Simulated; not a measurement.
# BN (Qingsongite): a point defect seen from the nuclei (Au on a B site)

Wanted: the field gradients around Au on a B site in BN (Qingsongite), cell charge 0, before and after the neighbours move. The cell is a supercell built from an entry of the Crystallography Open Database (COD). Planned: a single point, then a relaxation, then a check of preconditioner.

Computed with an electronic-structure code (DFT, PBE, plane-wave PAW, default files, scalar-relativistic, as far as a step names no other, unless a step's input says otherwise).

**1. Starting point**

The structure is cubic, space group F-43m (No. 216). The conventional cell has a = 10.845 Å, b = 10.845 Å, c = 10.845 Å, α = 90.00°, β = 90.00°, γ = 90.00°. Au (site symmetry -43m) has 4 N at 1.57 Å as nearest neighbours. Around B (site symmetry m) lie 4 N at 1.57 Å. Around B (site symmetry 3m) lie 4 N at 1.57 Å. B (site symmetry 2mm) has 4 N at 1.57 Å as nearest neighbours. N (site symmetry 3m) is surrounded by 1 Au at 1.57 Å and 3 B at 1.57 Å. N (site symmetry 2mm) is surrounded by 4 B at 1.57 Å. N (site symmetry m) is surrounded by 4 B at 1.57 Å. Only part of the 10 independent sites is listed.

Structure file:

```xyz
54
Lattice="0.0000 5.4225 5.4225 5.4225 0.0000 5.4225 5.4225 5.4225 0.0000" Properties=species:S:1:pos:R:3 pbc="T T T"
Au    0.0000    0.0000    0.0000
B     1.8075    1.8075    0.0000
B     3.6150    3.6150    0.0000
B     1.8075    0.0000    1.8075
B     3.6150    1.8075    1.8075
B     5.4225    3.6150    1.8075
B     3.6150    0.0000    3.6150
B     5.4225    1.8075    3.6150
B     7.2300    3.6150    3.6150
B     0.0000    1.8075    1.8075
B     1.8075    3.6150    1.8075
B     3.6150    5.4225    1.8075
B     1.8075    1.8075    3.6150
B     3.6150    3.6150    3.6150
B     5.4225    5.4225    3.6150
B     3.6150    1.8075    5.4225
B     5.4225    3.6150    5.4225
B     7.2300    5.4225    5.4225
B     0.0000    3.6150    3.6150
B     1.8075    5.4225    3.6150
B     3.6150    7.2300    3.6150
B     1.8075    3.6150    5.4225
B     3.6150    5.4225    5.4225
B     5.4225    7.2300    5.4225
B     3.6150    3.6150    7.2300
B     5.4225    5.4225    7.2300
B     7.2300    7.2300    7.2300
N     0.9037    0.9037    0.9037
N     2.7113    2.7113    0.9037
N     4.5187    4.5187    0.9037
N     2.7112    0.9037    2.7113
N     4.5188    2.7113    2.7113
N     6.3263    4.5187    2.7113
N     4.5187    0.9037    4.5187
N     6.3263    2.7113    4.5187
N     8.1338    4.5187    4.5187
N     0.9037    2.7112    2.7112
N     2.7113    4.5188    2.7112
N     4.5187    6.3263    2.7112
N     2.7112    2.7112    4.5188
N     4.5188    4.5188    4.5188
N     6.3263    6.3263    4.5188
N     4.5187    2.7112    6.3263
N     6.3263    4.5188    6.3263
N     8.1338    6.3263    6.3263
N     0.9037    4.5187    4.5187
N     2.7113    6.3263    4.5187
N     4.5187    8.1338    4.5187
N     2.7112    4.5187    6.3263
N     4.5188    6.3263    6.3263
N     6.3263    8.1338    6.3263
N     4.5187    4.5187    8.1338
N     6.3263    6.3263    8.1338
N     8.1338    8.1338    8.1338
```

Atom 1 of the input is the impurity.

**2. Gradients at the starting positions**

input.yaml

```yaml
crystal:
  lattice:
    - [0.0, 5.4225, 5.4225]
    - [5.4225, 0.0, 5.4225]
    - [5.4225, 5.4225, 0.0]
  atoms:
    - { symbol: Au, position: [0.0, 0.0, 0.0] }
    - { symbol: B, position: [0.0, 0.0, 0.3333333333] }
    - { symbol: B, position: [0.0, 0.0, 0.6666666667] }
    - { symbol: B, position: [0.0, 0.3333333333, 0.0] }
    - { symbol: B, position: [0.0, 0.3333333333, 0.3333333333] }
    - { symbol: B, position: [0.0, 0.3333333333, 0.6666666667] }
    - { symbol: B, position: [0.0, 0.6666666667, 0.0] }
    - { symbol: B, position: [0.0, 0.6666666667, 0.3333333333] }
    - { symbol: B, position: [0.0, 0.6666666667, 0.6666666667] }
    - { symbol: B, position: [0.3333333333, 0.0, 0.0] }
    - { symbol: B, position: [0.3333333333, 0.0, 0.3333333333] }
    - { symbol: B, position: [0.3333333333, 0.0, 0.6666666667] }
    - { symbol: B, position: [0.3333333333, 0.3333333333, 0.0] }
    - { symbol: B, position: [0.3333333333, 0.3333333333, 0.3333333333] }
    - { symbol: B, position: [0.3333333333, 0.3333333333, 0.6666666667] }
    - { symbol: B, position: [0.3333333333, 0.6666666667, 0.0] }
    - { symbol: B, position: [0.3333333333, 0.6666666667, 0.3333333333] }
    - { symbol: B, position: [0.3333333333, 0.6666666667, 0.6666666667] }
    - { symbol: B, position: [0.6666666667, 0.0, 0.0] }
    - { symbol: B, position: [0.6666666667, 0.0, 0.3333333333] }
    - { symbol: B, position: [0.6666666667, 0.0, 0.6666666667] }
    - { symbol: B, position: [0.6666666667, 0.3333333333, 0.0] }
    - { symbol: B, position: [0.6666666667, 0.3333333333, 0.3333333333] }
    - { symbol: B, position: [0.6666666667, 0.3333333333, 0.6666666667] }
    - { symbol: B, position: [0.6666666667, 0.6666666667, 0.0] }
    - { symbol: B, position: [0.6666666667, 0.6666666667, 0.3333333333] }
    - { symbol: B, position: [0.6666666667, 0.6666666667, 0.6666666667] }
    - { symbol: "N", position: [0.0833333333, 0.0833333333, 0.0833333333] }
    - { symbol: "N", position: [0.0833333333, 0.0833333333, 0.4166666667] }
    - { symbol: "N", position: [0.0833333333, 0.0833333333, 0.75] }
    - { symbol: "N", position: [0.0833333333, 0.4166666667, 0.0833333333] }
    - { symbol: "N", position: [0.0833333333, 0.4166666667, 0.4166666667] }
    - { symbol: "N", position: [0.0833333333, 0.4166666667, 0.75] }
    - { symbol: "N", position: [0.0833333333, 0.75, 0.0833333333] }
    - { symbol: "N", position: [0.0833333333, 0.75, 0.4166666667] }
    - { symbol: "N", position: [0.0833333333, 0.75, 0.75] }
    - { symbol: "N", position: [0.4166666667, 0.0833333333, 0.0833333333] }
    - { symbol: "N", position: [0.4166666667, 0.0833333333, 0.4166666667] }
    - { symbol: "N", position: [0.4166666667, 0.0833333333, 0.75] }
    - { symbol: "N", position: [0.4166666667, 0.4166666667, 0.0833333333] }
    - { symbol: "N", position: [0.4166666667, 0.4166666667, 0.4166666667] }
    - { symbol: "N", position: [0.4166666667, 0.4166666667, 0.75] }
    - { symbol: "N", position: [0.4166666667, 0.75, 0.0833333333] }
    - { symbol: "N", position: [0.4166666667, 0.75, 0.4166666667] }
    - { symbol: "N", position: [0.4166666667, 0.75, 0.75] }
    - { symbol: "N", position: [0.75, 0.0833333333, 0.0833333333] }
    - { symbol: "N", position: [0.75, 0.0833333333, 0.4166666667] }
    - { symbol: "N", position: [0.75, 0.0833333333, 0.75] }
    - { symbol: "N", position: [0.75, 0.4166666667, 0.0833333333] }
    - { symbol: "N", position: [0.75, 0.4166666667, 0.4166666667] }
    - { symbol: "N", position: [0.75, 0.4166666667, 0.75] }
    - { symbol: "N", position: [0.75, 0.75, 0.0833333333] }
    - { symbol: "N", position: [0.75, 0.75, 0.4166666667] }
    - { symbol: "N", position: [0.75, 0.75, 0.75] }
kpoints:
  mp_grid: { grid: [3, 3, 3] }
scf:
  occupations: { method: fermi_dirac, width: 0.01 }
hamiltonian:
  xc: pbe
  pseudopotentials: { kind: paw }
output:
  forces: true
  stress: true
  populations: true
  efg:
    quadrupole_moments_barn: { Au: 0.547, B: 0.04059, "N": 0.02044 }
    contact_densities: true
```

Launch:

```sh
> dft run input.yaml --threads 1 --pin off --max-ram 3072MiB --backend cpu --events-out ev --progress --plain --runs-dir out
```

Standard output:

```text
Warning: RAYON_NUM_THREADS=1 ignored (pool sized by the plan → 1); use --threads N
Au: output.efg is read without spin–orbit coupling, which moves field gradients at and beside such atoms by some per cent and up to a factor of two; PAW files take it under magnetization.noncollinear and magnetization.spin_orbit
Engine: dft, aarch64-unknown-linux-gnu
Pseudopotentials: kind: paw
Pseudopotential: Au, paw, valence charge 19, recommended cutoff 420 eV (normal), Au.paw
Pseudopotential: B, paw, valence charge 3, recommended cutoff 420 eV (normal), B.paw
Pseudopotential: N, paw, valence charge 5, recommended cutoff 420 eV (normal), N.paw
Functional definition: PBE
  parameter kappa = 0.804
  parameter beta = 0.06672455060314922
  exchange = pbe_x(kappa = kappa, mu = beta*pi^2/3)
  correlation = pbe_c(beta = beta)
Crystal: 54 atoms, lattice volume = 318.881 Å³
Basis set: ecut = 420 eV, 6231 PW (Γ), exchange–correlation on 108×108×108 points (8 copies of the dense FFT grid, shifted against one another)
Bands: 170, of which v1, the nominal top of the filled ones, is band 116 counted from 1 (115 counted from 0)
Symmetry: 24 space group operations
Space group: F-43m (ITA 216), of the structure as read, at distance tolerance 6.8e-5 Å
k-points: 4 of 27 (time reversal used)
Non-local potential: Au, projectors of the file, l = 0: 3, l = 1: 2, l = 2: 2, l = 3: 1
Non-local potential: B, projectors of the file, l = 0: 2, l = 1: 2, l = 2: 1
Non-local potential: N, projectors of the file, l = 0: 2, l = 1: 2, l = 2: 1
PAW form: soft (Blöchl's): semilocal exchange-correlation on the pseudo side does not see the compensation charge
PAW one-centre angular grid: Au, 590 points (default); XC on 64 Gauss nodes
PAW one-centre angular grid: B, 110 points (default); XC on 64 Gauss nodes
PAW one-centre angular grid: N, 110 points (default); XC on 64 Gauss nodes
Initial density: superposition of atomic densities (neutral atoms: chi_scale 0, normalization atom), corrected by the library's trained network
Initial wavefunctions: pseudopotential atomic-orbital guess
Functional: x = pbe(κ = 0.804, μ = 0.2195149727645171), c = pbe(β = 0.06672455060314922)
SCF iter   1: F=—  HF=-27601.957594 eV  |F-HF|=—  |Δ(HF+E_count)|=         —  Δρ=1.84e-2  dr2=3.86e0  ethr=1.77e-3  ⟨swp⟩=6.0  Hψ=2835  notcnv=0  defer=123
preconditioner: auto → Resta (q_TF=auto, 2.587 Å⁻¹)  ε∞=4.1  [insulator: Δε(μ)=0.034 eV  Ē_g=17.692 eV  σ=0.010 eV  W_gap=0.57  n_scr=88 (ndim 8)  ℏωp=31.1 eV  f_vac=0.000  D(μ)=25.24/eV (n_scr^D=282)  ε∞_Penn≈4.1]
SCF iter   2: F=—  HF=-27601.252263 eV  |F-HF|=—  |Δ(HF+E_count)|=   7.05e-1  Δρ=7.60e-3  dr2=8.58e-1  ethr=1.66e-3  ⟨swp⟩=3.0  Hψ=836  notcnv=0  defer=178
preconditioner: auto → Kerker (q_TF=auto, 2.587 Å⁻¹)  [metal: Δε(μ)=0.027 eV  Ē_g=17.671 eV  σ=0.010 eV  W_gap=0.50  n_scr=88 (ndim 8)  ℏωp=31.1 eV  f_vac=0.000  D(μ)=28.48/eV (n_scr^D=338)]
[... 4 lines left out ...]
SCF iter   7: F=—  HF=-27601.012119 eV  |F-HF|=—  |Δ(HF+E_count)|=   1.66e-4  Δρ=3.43e-5  dr2=1.06e-5  ethr=3.99e-8  ⟨swp⟩=2.0  Hψ=775  notcnv=0  defer=185
SCF iter   8: F=—  HF=-27601.012117 eV  |F-HF|=—  |Δ(HF+E_count)|=   2.16e-6  Δρ=1.11e-5  dr2=8.95e-7  ethr=4.55e-9  ⟨swp⟩=2.0  Hψ=801  notcnv=0  defer=185
SCF iter   9: F=-27601.012117 eV  HF=-27601.012117 eV  |F-HF|=3.91e-8  |Δ(HF+E_count)|=   1.19e-7  Δρ=3.08e-6  dr2=6.49e-8  ethr=4.31e-11  ⟨swp⟩=17.5  Hψ=4520  notcnv=0
SCF 1 converged in 9 iterations: F = -27601.012117 eV  dr2 = 6.49e-8
SCF converged after 9 iterations
Free energy (F): -27601.012117 eV
Harris-Foulkes:  -27601.012117 eV  (|F-HF|=3.91e-8)
Internal energy: -27601.002564 eV  (E = F + TS)
E sigma→0 (E₀):  -27601.007340 eV
Entropy (-TS):   -0.009553 eV (-0.177 meV/atom)
Fermi energy:    15.427172 eV
--- Per-component energies (eV) ---
[... 14 lines left out ...]
--- Forces (eV/Å), atoms counted from 1 ---
  atom   1  Au    -0.00000000     0.00000000     0.00000000
  atom   2  B      0.40515293     0.40515293     0.43786453
  atom   3  B     -0.40515293    -0.40515293     0.43786453
[... 66 lines left out ...]
            electrostatic potential = -519.032864 V   contact ρ = 1412.145879 e/Å³
  atom  29  N  V_zz =    +0.149608   η = 0.1203   by run symmetry: allowed   C_q = +0.0739 MHz
            electrostatic potential = -519.358432 V   contact ρ = 1411.671815 e/Å³
  atom  30  N  V_zz =    +0.060630   η = 0.0000   by run symmetry: allowed   C_q = +0.0300 MHz
            electrostatic potential = -519.032864 V   contact ρ = 1412.145879 e/Å³
  atom  31  N  V_zz =    +0.149608   η = 0.1203   by run symmetry: allowed   C_q = +0.0739 MHz
            electrostatic potential = -519.358432 V   contact ρ = 1411.671815 e/Å³
  atom  32  N  V_zz =    +0.149608   η = 0.1203   by run symmetry: allowed   C_q = +0.0739 MHz
            electrostatic potential = -519.358432 V   contact ρ = 1411.671815 e/Å³
  atom  33  N  V_zz =    +0.237268   η = 0.6421   by run symmetry: allowed   C_q = +0.1173 MHz
            electrostatic potential = -519.109040 V   contact ρ = 1411.282309 e/Å³
  atom  34  N  V_zz =    +0.060630   η = 0.0000   by run symmetry: allowed   C_q = +0.0300 MHz
            electrostatic potential = -519.032864 V   contact ρ = 1412.145879 e/Å³
  atom  35  N  V_zz =    +0.237268   η = 0.6421   by run symmetry: allowed   C_q = +0.1173 MHz
            electrostatic potential = -519.109040 V   contact ρ = 1411.282309 e/Å³
  atom  36  N  V_zz =    +0.237268   η = 0.6421   by run symmetry: allowed   C_q = +0.1173 MHz
            electrostatic potential = -519.109040 V   contact ρ = 1411.282309 e/Å³
  atom  37  N  V_zz =    +0.149608   η = 0.1203   by run symmetry: allowed   C_q = +0.0739 MHz
            electrostatic potential = -519.358432 V   contact ρ = 1411.671815 e/Å³
  atom  38  N  V_zz =    +0.149608   η = 0.1203   by run symmetry: allowed   C_q = +0.0739 MHz
            electrostatic potential = -519.358432 V   contact ρ = 1411.671815 e/Å³
  atom  39  N  V_zz =    +0.237268   η = 0.6421   by run symmetry: allowed   C_q = +0.1173 MHz
            electrostatic potential = -519.109040 V   contact ρ = 1411.282309 e/Å³
  atom  40  N  V_zz =    +0.149608   η = 0.1203   by run symmetry: allowed   C_q = +0.0739 MHz
            electrostatic potential = -519.358432 V   contact ρ = 1411.671815 e/Å³
  atom  41  N  V_zz =    -0.097001   η = 0.0000   by run symmetry: allowed   C_q = -0.0479 MHz
            electrostatic potential = -519.208363 V   contact ρ = 1411.228767 e/Å³
  atom  42  N  V_zz =    -0.097001   η = 0.0000   by run symmetry: allowed   C_q = -0.0479 MHz
            electrostatic potential = -519.208363 V   contact ρ = 1411.228767 e/Å³
  atom  43  N  V_zz =    +0.237268   η = 0.6421   by run symmetry: allowed   C_q = +0.1173 MHz
            electrostatic potential = -519.109040 V   contact ρ = 1411.282309 e/Å³
  atom  44  N  V_zz =    -0.097001   η = 0.0000   by run symmetry: allowed   C_q = -0.0479 MHz
            electrostatic potential = -519.208363 V   contact ρ = 1411.228767 e/Å³
  atom  45  N  V_zz =    +0.237268   η = 0.6421   by run symmetry: allowed   C_q = +0.1173 MHz
            electrostatic potential = -519.109040 V   contact ρ = 1411.282309 e/Å³
  atom  46  N  V_zz =    +0.060630   η = 0.0000   by run symmetry: allowed   C_q = +0.0300 MHz
            electrostatic potential = -519.032864 V   contact ρ = 1412.145879 e/Å³
  atom  47  N  V_zz =    +0.237268   η = 0.6421   by run symmetry: allowed   C_q = +0.1173 MHz
            electrostatic potential = -519.109040 V   contact ρ = 1411.282309 e/Å³
  atom  48  N  V_zz =    +0.237268   η = 0.6421   by run symmetry: allowed   C_q = +0.1173 MHz
            electrostatic potential = -519.109040 V   contact ρ = 1411.282309 e/Å³
  atom  49  N  V_zz =    +0.237268   η = 0.6421   by run symmetry: allowed   C_q = +0.1173 MHz
            electrostatic potential = -519.109040 V   contact ρ = 1411.282309 e/Å³
  atom  50  N  V_zz =    -0.097001   η = 0.0000   by run symmetry: allowed   C_q = -0.0479 MHz
            electrostatic potential = -519.208363 V   contact ρ = 1411.228767 e/Å³
  atom  51  N  V_zz =    +0.237268   η = 0.6421   by run symmetry: allowed   C_q = +0.1173 MHz
            electrostatic potential = -519.109040 V   contact ρ = 1411.282309 e/Å³
  atom  52  N  V_zz =    +0.237268   η = 0.6421   by run symmetry: allowed   C_q = +0.1173 MHz
            electrostatic potential = -519.109040 V   contact ρ = 1411.282309 e/Å³
  atom  53  N  V_zz =    +0.237268   η = 0.6421   by run symmetry: allowed   C_q = +0.1173 MHz
            electrostatic potential = -519.109040 V   contact ρ = 1411.282309 e/Å³
  atom  54  N  V_zz =    -0.000000   η = 0.0000   by run symmetry: forbidden   C_q = -0.0000 MHz
            electrostatic potential = -519.143890 V   contact ρ = 1411.343303 e/Å³
--- Band table (eV) ---
[... 4 lines left out ...]
--- Löwdin populations: 54 sites ---
  site symbol       q [e]
[... 54 lines left out ...]
  spilling = 0.004683 (of n_electrons = 232.000000)
```

It took 49 s on 1 thread of Arm Neoverse V1, shared host; peak memory 0.73 GiB.

State: no gap over 0.1 eV on the mesh, largest force 31.613 eV/Å, pressure 41.5 GPa.

The printed gradients, by site:

```
site              atoms  distance from the defect (Å)  V_zz (10²¹ V/m²)     η     C_Q (MHz)
  Au                  1                          0.00              0.00     –     0 (¹⁹⁷Au)
 N28     28, 30, 34, 46                          1.57             0.061  0.00   0.030 (¹⁴N)
  B2      2, 3, 4, 6, …                          2.56             -0.19  0.90  -0.189 (¹¹B)
 N33  33, 35, 36, 39, …                          3.00              0.24  0.64   0.117 (¹⁴N)
 B15  15, 17, 18, 23, …                          3.61            -0.030  0.42  -0.029 (¹¹B)
 N29  29, 31, 32, 37, …                          3.94              0.15  0.12   0.074 (¹⁴N)
  B5      5, 11, 13, 14                          4.43             0.029  0.00   0.028 (¹¹B)
  B9      9, 21, 25, 27                          4.43            -0.037  0.00  -0.036 (¹¹B)
 N41     41, 42, 44, 50                          4.70            -0.097  0.00  -0.048 (¹⁴N)
 N54                 54                          4.70              0.00     –       0 (¹⁴N)
```

Conventions: |V_zz| ≥ |V_yy| ≥ |V_xx|, η = (V_xx − V_yy)/V_zz, C_Q = eQV_zz/h. Q values from Pyykkö, Mol. Phys. 116, 1328 (2018).

Direction of the V_zz axis (Cartesian unit vector):

```
site  atom     x      y      z
  B9     9  0.58  -0.58  -0.58
 N28    28  0.58   0.58   0.58
 N29    29  0.71   0.71   0.00
 N33    33  0.44  -0.44   0.78
 N41    41  0.58   0.58   0.58
```

(Continued in part 2 of 3.)
